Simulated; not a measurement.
# CrCl2O2: a spread of methods and bases

Aim: run CrCl2O2 under a spread of inputs, and see what each costs and gives.

Method: the settings change from run to run; program: unnamed code, Gaussian basis.

## (1) The geometry

An earlier PBE0-D4 in a triple-zeta def2 set relaxation fixed the geometry.

SMILES `[O]=[Cr](=[O])([Cl])[Cl]`, 5 atoms, charge 0, spin multiplicity 1.

Atoms are counted from 1 here; the program's logs count them from 0.

Bond lengths: O1–Cr2 1.536 Å, Cr2–O3 1.536 Å, Cr2–Cl4 2.104 Å, Cr2–Cl5 2.104 Å. Angles: O1–Cr2–O3 109.0°, O1–Cr2–Cl4 109.3°, O1–Cr2–Cl5 109.3°, O3–Cr2–Cl4 109.3°, O3–Cr2–Cl5 109.3°, Cl4–Cr2–Cl5 110.7°.

## (2) wPBEh/def2-TZVPD

The input, in.yaml:

```yaml
crystal:
  periodic: [false, false, false]
  atoms:
    - {symbol: O, position_ang: [0.374013, -0.065924, 1.559025]}
    - {symbol: Cr, position_ang: [0.088662, -0.087032, 0.049745]}
    - {symbol: O, position_ang: [0.958266, -1.169243, -0.607830]}
    - {symbol: Cl, position_ang: [-1.941927, -0.539541, -0.267359]}
    - {symbol: Cl, position_ang: [0.570886, 1.788040, -0.774981]}
basis:
  gaussian: {orbitals: def2-TZVPD}
hamiltonian: {xc: {name: wPBEh}}
```

Started as:

```console
dft run in.yaml --threads 4 --pin off --events-out ev --progress --plain --max-ram 10444MiB
```

The program printed:

```text
Functional definition: wPBEh
  name "wPBEh"
  cite "Heyd, Scuseria & Ernzerhof, J. Chem. Phys. 118, 8207 (2003) doi:10.1063/1.1564060"
  cite "Krukau, Vydrov, Izmaylov & Scuseria, J. Chem. Phys. 125, 224106 (2006) doi:10.1063/1.2404663"
  cite "Heyd & Scuseria, J. Chem. Phys. 120, 7274 (2004) doi:10.1063/1.1668634"
  cite "Ernzerhof & Perdew, J. Chem. Phys. 109, 3313 (1998) doi:10.1063/1.476928"
  cite "Perdew, Burke & Ernzerhof, Phys. Rev. Lett. 77, 3865 (1996) doi:10.1103/PhysRevLett.77.3865"
  parent pbe
  parameter a = 0.25
  parameter omega = 0.11/bohr
  exchange = wpbe_x - a*pbe_x_sr(omega) + a*exact_x_sr(omega)
  correlation = pbe_c
1480 factors; their error is unknown
95 factors; integrals over basis functions are off by at most 9.0e-6 eV
mean field evaluation 1: about -57535.0694 eV, gradient 9.6e1 eV
mean field evaluation 2: about -57140.8565 eV, gradient 5.1e2 eV
mean field evaluation 4: about -57544.3141 eV, gradient 5.2e1 eV
mean field evaluation 8: about -57549.0075 eV, gradient 3.1e-1 eV
mean field evaluation 16: about -57549.1544 eV, gradient 1.0e-3 eV
mean field -57549.15437712 eV, -2114.8924151414 hartree, gradient 7.1e-5 eV, S^2 0.000000; 0 other end points of the search recorded, 0 dependent functions left out
reference -57549.15446230 eV, -2114.8924182716 hartree; 37, 37 occupied and 183, 183 virtual orbitals, 1480 factors
Total energy: -57549.15446230 eV, -2114.8924182716 hartree
```

Run time: 4.4 s. Hardware: 4 threads of Intel Xeon Platinum 8488C, shared host; peak memory 0.63 GiB.

## (3) RPA/def2-TZVPD

This run has charge -1, multiplicity 2, the search for lower states set to light.

in.yaml, as its differences from that of step 2:

```diff
@@ -10,2 +10,6 @@
   gaussian: {orbitals: def2-TZVPD}
-hamiltonian: {xc: {name: wPBEh}}
+total_charge: -1
+magnetization: {spin_polarized: true, initial_magnetization: 1}
+hamiltonian: {xc: {name: r2SCAN}}
+correlation: {method: rpa}
+scf: {lower_state_search: light}
```

The command is unchanged.

The program printed (excerpt; [...] marks lines left out):

```text
Functional definition: r2SCAN
  name "r2SCAN"
  cite "Furness, Kaplan, Ning, Perdew & Sun, J. Phys. Chem. Lett. 11, 8208 (2020) doi:10.1021/acs.jpclett.0c02405"
  cite "Furness, Kaplan, Ning, Perdew & Sun, J. Phys. Chem. Lett. 11, 9248 (2020) doi:10.1021/acs.jpclett.0c03077"
  parent r2scan
[...]
1493 factors; integrals over basis functions are off by at most 6.2e-4 eV
[...]
mean field -57566.23432235 eV, -2115.5200915512 hartree, gradient 3.9e-6 eV, S^2 0.762447; 5 other end points of the search recorded, 0 dependent functions left out
17 core orbitals not correlated: weight in the atoms' cores, before any rotation towards them, 1.000 or more for the frozen orbitals, at most 0.000 for the correlated occupied ones
reference -57471.11284044 eV, -2112.0244415667 hartree; 21, 20 occupied and 182, 183 virtual orbitals, 1493 factors
Total energy: -57527.77452506 eV, -2114.1067200698 hartree
```

Wall time 29 s (4 threads of Intel Xeon Platinum 8488C, shared host); peak memory 0.9 GiB.

⟨S²⟩ 0.762.

## (4) wPBEh/ANO-RCC-VTZP

This run has atoms shaken by 0.08 Å.

The input, in.yaml:

```yaml
crystal:
  periodic: [false, false, false]
  atoms:
    - {symbol: O, position_ang: [0.406038, -0.070504, 1.547779]}
    - {symbol: Cr, position_ang: [0.160242, -0.156436, -0.036165]}
    - {symbol: O, position_ang: [0.916475, -1.226603, -0.673270]}
    - {symbol: Cl, position_ang: [-1.969276, -0.618284, -0.304219]}
    - {symbol: Cl, position_ang: [0.579698, 1.809441, -0.543520]}
basis:
  gaussian: {orbitals: ANO-RCC-VTZP}
hamiltonian: {xc: {name: wPBEh}}
```

Same command.

The program printed (excerpt; [...] marks lines left out):

```text
Functional definition: wPBEh
  name "wPBEh"
  cite "Heyd, Scuseria & Ernzerhof, J. Chem. Phys. 118, 8207 (2003) doi:10.1063/1.1564060"
  cite "Krukau, Vydrov, Izmaylov & Scuseria, J. Chem. Phys. 125, 224106 (2006) doi:10.1063/1.2404663"
  cite "Heyd & Scuseria, J. Chem. Phys. 120, 7274 (2004) doi:10.1063/1.1668634"
  cite "Ernzerhof & Perdew, J. Chem. Phys. 109, 3313 (1998) doi:10.1063/1.476928"
  cite "Perdew, Burke & Ernzerhof, Phys. Rev. Lett. 77, 3865 (1996) doi:10.1103/PhysRevLett.77.3865"
  parent pbe
[...]
1773 factors; their error is unknown
82 factors; integrals over basis functions are off by at most 7.9e-6 eV
[...]
mean field -57802.86051699 eV, -2124.2159438131 hartree, gradient 4.1e-5 eV, S^2 0.000000; 0 other end points of the search recorded, 0 dependent functions left out
reference -57802.86059586 eV, -2124.2159467118 hartree; 37, 37 occupied and 150, 150 virtual orbitals, 1773 factors
Total energy: -57802.86059586 eV, -2124.2159467118 hartree
Relativity: scalar
```

Run time: 7.5 s. Hardware: 4 threads of Intel Xeon Platinum 8488C, shared host; peak memory 0.63 GiB.

## (5) r2SCANh/6-31G

Set apart from the defaults: atoms shaken by 0.08 Å, D3(BJ) dispersion.

The input, in.yaml:

```yaml
crystal:
  periodic: [false, false, false]
  atoms:
    - {symbol: O, position_ang: [0.334648, -0.099633, 1.452829]}
    - {symbol: Cr, position_ang: [0.044763, -0.076839, 0.102529]}
    - {symbol: O, position_ang: [0.838850, -0.929898, -0.578533]}
    - {symbol: Cl, position_ang: [-2.040906, -0.479451, -0.253267]}
    - {symbol: Cl, position_ang: [0.647594, 1.828678, -0.886492]}
basis:
  gaussian: {orbitals: 6-31G}
hamiltonian: {xc: {name: r2SCANh}, dispersion: d3bj}
```

The command is unchanged.

The program printed (excerpt; [...] marks lines left out):

```text
Warning: the engine holds no damping parameters fitted to this dispersion correction and functional, so the run takes those fitted to r2scanh beside the three-body term, which d3bj leaves out (hamiltonian.dispersion, under Limitations)
Functional definition: r2SCANh
  name "r2SCANh"
  cite "Bursch, Neugebauer, Ehlert & Grimme, J. Chem. Phys. 156, 134105 (2022) doi:10.1063/5.0086040"
  cite "Furness, Kaplan, Ning, Perdew & Sun, J. Phys. Chem. Lett. 11, 8208 (2020) doi:10.1021/acs.jpclett.0c02405"
  cite "Furness, Kaplan, Ning, Perdew & Sun, J. Phys. Chem. Lett. 11, 9248 (2020) doi:10.1021/acs.jpclett.0c03077"
  parent r2scan
[...]
717 factors; integrals over basis functions are off by at most 3.1e-4 eV
[...]
mean field -57549.86745440 eV, -2114.9186202480 hartree, gradient 6.5e-5 eV, S^2 0.000000; 0 other end points of the search recorded, 0 dependent functions left out
reference -57549.86747796 eV, -2114.9186211137 hartree; 37, 37 occupied and 36, 36 virtual orbitals, 717 factors
Total energy: -57549.91619547 eV, -2114.9204114494 hartree
```

Wall time 2.1 s (4 threads of Intel Xeon Platinum 8488C, shared host).

## (6) wPBEh/def2-TZVP

Options: finite nuclei.

The input, in.yaml:

```yaml
crystal:
  periodic: [false, false, false]
  atoms:
    - {symbol: O, position_ang: [0.374013, -0.065924, 1.559025]}
    - {symbol: Cr, position_ang: [0.088662, -0.087032, 0.049745]}
    - {symbol: O, position_ang: [0.958266, -1.169243, -0.607830]}
    - {symbol: Cl, position_ang: [-1.941927, -0.539541, -0.267359]}
    - {symbol: Cl, position_ang: [0.570886, 1.788040, -0.774981]}
basis:
  gaussian: {orbitals: def2-TZVP, nuclear_model: gaussian}
hamiltonian: {xc: {name: wPBEh}}
```

Launched as before.

The program printed (excerpt; [...] marks lines left out):

```text
Functional definition: wPBEh
  name "wPBEh"
  cite "Heyd, Scuseria & Ernzerhof, J. Chem. Phys. 118, 8207 (2003) doi:10.1063/1.1564060"
  cite "Krukau, Vydrov, Izmaylov & Scuseria, J. Chem. Phys. 125, 224106 (2006) doi:10.1063/1.2404663"
  cite "Heyd & Scuseria, J. Chem. Phys. 120, 7274 (2004) doi:10.1063/1.1668634"
  cite "Ernzerhof & Perdew, J. Chem. Phys. 109, 3313 (1998) doi:10.1063/1.476928"
  cite "Perdew, Burke & Ernzerhof, Phys. Rev. Lett. 77, 3865 (1996) doi:10.1103/PhysRevLett.77.3865"
  parent pbe
[...]
1327 factors; their error is unknown
78 factors; integrals over basis functions are off by at most 1.3e-6 eV
[...]
mean field -57549.00088252 eV, -2114.8867743189 hartree, gradient 2.9e-5 eV, S^2 0.000000; 0 other end points of the search recorded, 0 dependent functions left out
reference -57549.00092496 eV, -2114.8867758784 hartree; 37, 37 occupied and 144, 144 virtual orbitals, 1327 factors
Total energy: -57549.00092496 eV, -2114.8867758784 hartree
```

Run time: 3.6 s. Hardware: 4 threads of Intel Xeon Platinum 8488C, shared host; peak memory 0.48 GiB.

## (7) r2SCAN0/6-31G

Options: atoms shaken by 0.08 Å, high accuracy.

The input, in.yaml:

```yaml
crystal:
  periodic: [false, false, false]
  atoms:
    - {symbol: O, position_ang: [0.499794, -0.093956, 1.645518]}
    - {symbol: Cr, position_ang: [0.092027, 0.040251, 0.035530]}
    - {symbol: O, position_ang: [1.129829, -1.253844, -0.523077]}
    - {symbol: Cl, position_ang: [-1.924648, -0.572369, -0.323119]}
    - {symbol: Cl, position_ang: [0.587222, 1.790113, -0.806702]}
basis:
  gaussian: {orbitals: 6-31G}
hamiltonian: {xc: {name: r2SCAN0}}
accuracy: high
```

Launched as before.

The program printed (excerpt; [...] marks lines left out):

```text
Functional definition: r2SCAN0
  name "r2SCAN0"
  cite "Bursch, Neugebauer, Ehlert & Grimme, J. Chem. Phys. 156, 134105 (2022) doi:10.1063/5.0086040"
  cite "Furness, Kaplan, Ning, Perdew & Sun, J. Phys. Chem. Lett. 11, 8208 (2020) doi:10.1021/acs.jpclett.0c02405"
  cite "Furness, Kaplan, Ning, Perdew & Sun, J. Phys. Chem. Lett. 11, 9248 (2020) doi:10.1021/acs.jpclett.0c03077"
  parent r2scan
[...]
1528 factors; integrals over basis functions are off by at most 4.4e-9 eV
[...]
mean field -57549.21871972 eV, -2114.8947796882 hartree, gradient 9.9e-8 eV, S^2 0.000000; 0 other end points of the search recorded, 0 dependent functions left out
reference -57549.21872093 eV, -2114.8947797328 hartree; 37, 37 occupied and 36, 36 virtual orbitals, 1528 factors
Total energy: -57549.21872093 eV, -2114.8947797328 hartree
```

Run time: 5.5 s. Hardware: 4 threads of Intel Xeon Platinum 8488C, shared host.

## (8) CCSD(T)/STO-3G

This run has multiplicity 3, a point charge of 1.00 e beside it.

The input, in.yaml:

```yaml
crystal:
  periodic: [false, false, false]
  atoms:
    - {symbol: O, position_ang: [0.374013, -0.065924, 1.559025]}
    - {symbol: Cr, position_ang: [0.088662, -0.087032, 0.049745]}
    - {symbol: O, position_ang: [0.958266, -1.169243, -0.607830]}
    - {symbol: Cl, position_ang: [-1.941927, -0.539541, -0.267359]}
    - {symbol: Cl, position_ang: [0.570886, 1.788040, -0.774981]}
basis:
  gaussian: {orbitals: STO-3G, point_charges: [{charge: 1.00, position_ang: [4.283, 0.972, -0.961]}]}
magnetization: {spin_polarized: true, initial_magnetization: 2}
hamiltonian: {xc: {name: HF}}
correlation: {method: ccsd_t}
```

Same command.

The program printed (excerpt; [...] marks lines left out):

```text
Functional definition: HF
  name "HF"
  cite "Fock, Z. Phys. 61, 126 (1930) doi:10.1007/BF01340294"
  parent pbe
[...]
589 factors; integrals over basis functions are off by at most 5.6e-4 eV
[...]
mean field -56855.11389419 eV, -2089.3868978313 hartree, gradient 2.9e-6 eV, S^2 2.813499; 31 other end points of the search recorded, 0 dependent functions left out
determinant -56855.11389419 eV, -2089.3868978313 hartree, with singles and doubles -56864.14824078 eV, -2089.7189039445 hartree
determinant -56855.10787331 eV, -2089.3866765681 hartree, with singles and doubles -56864.16298729 eV, -2089.7194458690 hartree
determinant -56854.78182998 eV, -2089.3746946963 hartree, with singles and doubles -56864.76122610 eV, -2089.7414307397 hartree
determinant -56854.78018150 eV, -2089.3746341159 hartree, with singles and doubles -56864.76995963 eV, -2089.7417516908 hartree
[...]
determinant -56854.78018150 eV, -2089.3746341159 hartree, with singles and doubles -56864.90369112 eV, -2089.7466662324 hartree
determinant -56854.77859335 eV, -2089.3745757526 hartree, with singles and doubles -56864.91529576 eV, -2089.7470926952 hartree
determinant -56854.11999502 eV, -2089.3503727102 hartree, with singles and doubles -56864.78974922 eV, -2089.7424789451 hartree
17 core orbitals not correlated: weight in the atoms' cores, before any rotation towards them, 1.000 or more for the frozen orbitals, at most 0.000 for the correlated occupied ones
reference -56854.77859335 eV, -2089.3745757526 hartree; 21, 19 occupied and 8, 10 virtual orbitals, 589 factors
second order -8.82640165 eV of doubles, -0.00000000 eV of singles
cycle   1  -10.13669897 eV  change    3.4e-6 eV  update   5.4e-6
perturbative correction -0.99719894 eV, -0.0366463851 hartree
WARN: the results are in doubt because among natural orbitals full CI differs from the method by -0.095 eV
Total energy: -56865.91249126 eV, -2089.7837389539 hartree
In doubt: among natural orbitals full CI differs from the method by -0.095 eV
```

It took 35 s on 4 threads of Intel Xeon Platinum 8488C, shared host.

⟨S²⟩ 2.442, T1 0.060 (high: a single determinant is a poor start). The spin excess of 0.44 shows a contaminated determinant. The log holds a warning on this run.

## (9) revPBE0/def2-SVPD

Options: D4 dispersion.

in.yaml, as its differences from that of step 8:

```diff
@@ -9,5 +9,3 @@
 basis:
-  gaussian: {orbitals: STO-3G, point_charges: [{charge: 1.00, position_ang: [4.283, 0.972, -0.961]}]}
-magnetization: {spin_polarized: true, initial_magnetization: 2}
-hamiltonian: {xc: {name: HF}}
-correlation: {method: ccsd_t}
+  gaussian: {orbitals: def2-SVPD}
+hamiltonian: {xc: {name: revPBE0}, dispersion: d4}
```

Same command.

The program printed (excerpt; [...] marks lines left out):

```text
Functional definition: revPBE0
  name "revPBE0"
  cite "Zhang & Yang, Phys. Rev. Lett. 80, 890 (1998) doi:10.1103/PhysRevLett.80.890"
  cite "Adamo & Barone, J. Chem. Phys. 110, 6158 (1999) doi:10.1063/1.478522"
  cite "Perdew, Burke & Ernzerhof, Phys. Rev. Lett. 77, 3865 (1996) doi:10.1103/PhysRevLett.77.3865"
[...]
1317 factors; integrals over basis functions are off by at most 4.3e-4 eV
[...]
mean field -57538.74641929 eV, -2114.5099297458 hartree, gradient 3.5e-5 eV, S^2 0.000000; 0 other end points of the search recorded, 0 dependent functions left out
reference -57538.74647189 eV, -2114.5099316787 hartree; 37, 37 occupied and 97, 97 virtual orbitals, 1317 factors
Total energy: -57539.21199640 eV, -2114.5270393892 hartree
```

Wall time 1.9 s (4 threads of Intel Xeon Platinum 8488C, shared host).

## (10) wB97X/6-31G*

Options: coordinates scaled by 1.12.

The input, in.yaml:

```yaml
crystal:
  periodic: [false, false, false]
  atoms:
    - {symbol: O, position_ang: [0.418895, -0.073835, 1.746108]}
    - {symbol: Cr, position_ang: [0.099302, -0.097476, 0.055714]}
    - {symbol: O, position_ang: [1.073258, -1.309553, -0.680770]}
    - {symbol: Cl, position_ang: [-2.174958, -0.604286, -0.299442]}
    - {symbol: Cl, position_ang: [0.639392, 2.002605, -0.867979]}
basis:
  gaussian: {orbitals: "6-31G*"}
hamiltonian: {xc: {name: wB97X}}
output: {forces: true}
```

Launched as before.

The program printed (excerpt; [...] marks lines left out):

```text
Functional definition: wB97X
  name "wB97X"
  cite "Chai & Head-Gordon, J. Chem. Phys. 128, 084106 (2008) doi:10.1063/1.2834918"
  cite "Becke, J. Chem. Phys. 107, 8554 (1997) doi:10.1063/1.475007"
[...]
  # The coefficients of nought are those of the uniform gas.
[...]
      + exact_x_lr(omega)
[...]
      + integral(e_c_pw_opposite_spin*poly(b97_u_opposite, 1, cos1, cos2, cos3, cos4))
902 factors; integrals over basis functions are off by at most 8.7e-4 eV
192 factors; integrals over basis functions are off by at most 2.2e-5 eV
[...]
mean field -57554.90608898 eV, -2115.1037866534 hartree, gradient 4.9e-5 eV, S^2 0.000000; 0 other end points of the search recorded, 0 dependent functions left out
[...]
reference -57554.90603071 eV, -2115.1037845120 hartree; 37, 37 occupied and 67, 67 virtual orbitals, 902 factors
Total energy: -57554.90603071 eV, -2115.1037845120 hartree
Atom 0 at     0.418895    -0.073835     1.746108 Å, force    -1.541791    -0.117197    -8.169244 eV/Å
Atom 1 at     0.099302    -0.097476     0.055714 Å, force     3.913816    -3.595737     2.886167 eV/Å
Atom 2 at     1.073258    -1.309553    -0.680770 Å, force    -4.705069     5.856419     3.562595 eV/Å
Atom 3 at    -2.174958    -0.604286    -0.299442 Å, force     3.024525     0.649292     0.484902 eV/Å
Atom 4 at     0.639392     2.002605    -0.867979 Å, force    -0.691481    -2.792778     1.235581 eV/Å
Dipole moment:     0.035216    -0.032355     0.025970 e Å
```

It took 3.5 s on 4 threads of Intel Xeon Platinum 8488C, shared host.

Largest force 8.314 eV/Å, dipole 0.26 D.

## (11) All runs side by side

```csv
level,charge,multiplicity,geometry,functions,energy (eV),time
wPBEh/def2-TZVPD,0,1,relaxed,220,-57549.154,4.4 s
RPA/def2-TZVPD,-1,2,relaxed,220,-57527.775,29 s
wPBEh/ANO-RCC-VTZP,0,1,shaken,187,-57802.861,7.5 s
r2SCANh/6-31G,0,1,shaken,73,-57549.916,2.1 s
wPBEh/def2-TZVP,0,1,relaxed,181,-57549.001,3.6 s
r2SCAN0/6-31G,0,1,shaken,73,-57549.219,5.5 s
CCSD(T)/STO-3G,0,3,"relaxed, point charge",46,-56865.912,35 s
revPBE0/def2-SVPD,0,1,relaxed,134,-57539.212,1.9 s
wB97X/6-31G*,0,1,scaled,104,-57554.906,3.5 s
```

## (12) Summary of results

```
                                         quantity                     value
                                             runs                         9
                                         quickest  revPBE0/def2-SVPD, 1.9 s
                                          slowest      CCSD(T)/STO-3G, 35 s
spread of total energies, same state and geometry                    9.9 eV
```

What this shows: Run time spans a factor of 18, from revPBE0/def2-SVPD to CCSD(T)/STO-3G. The jobs differ in tasks and options as well as level. 
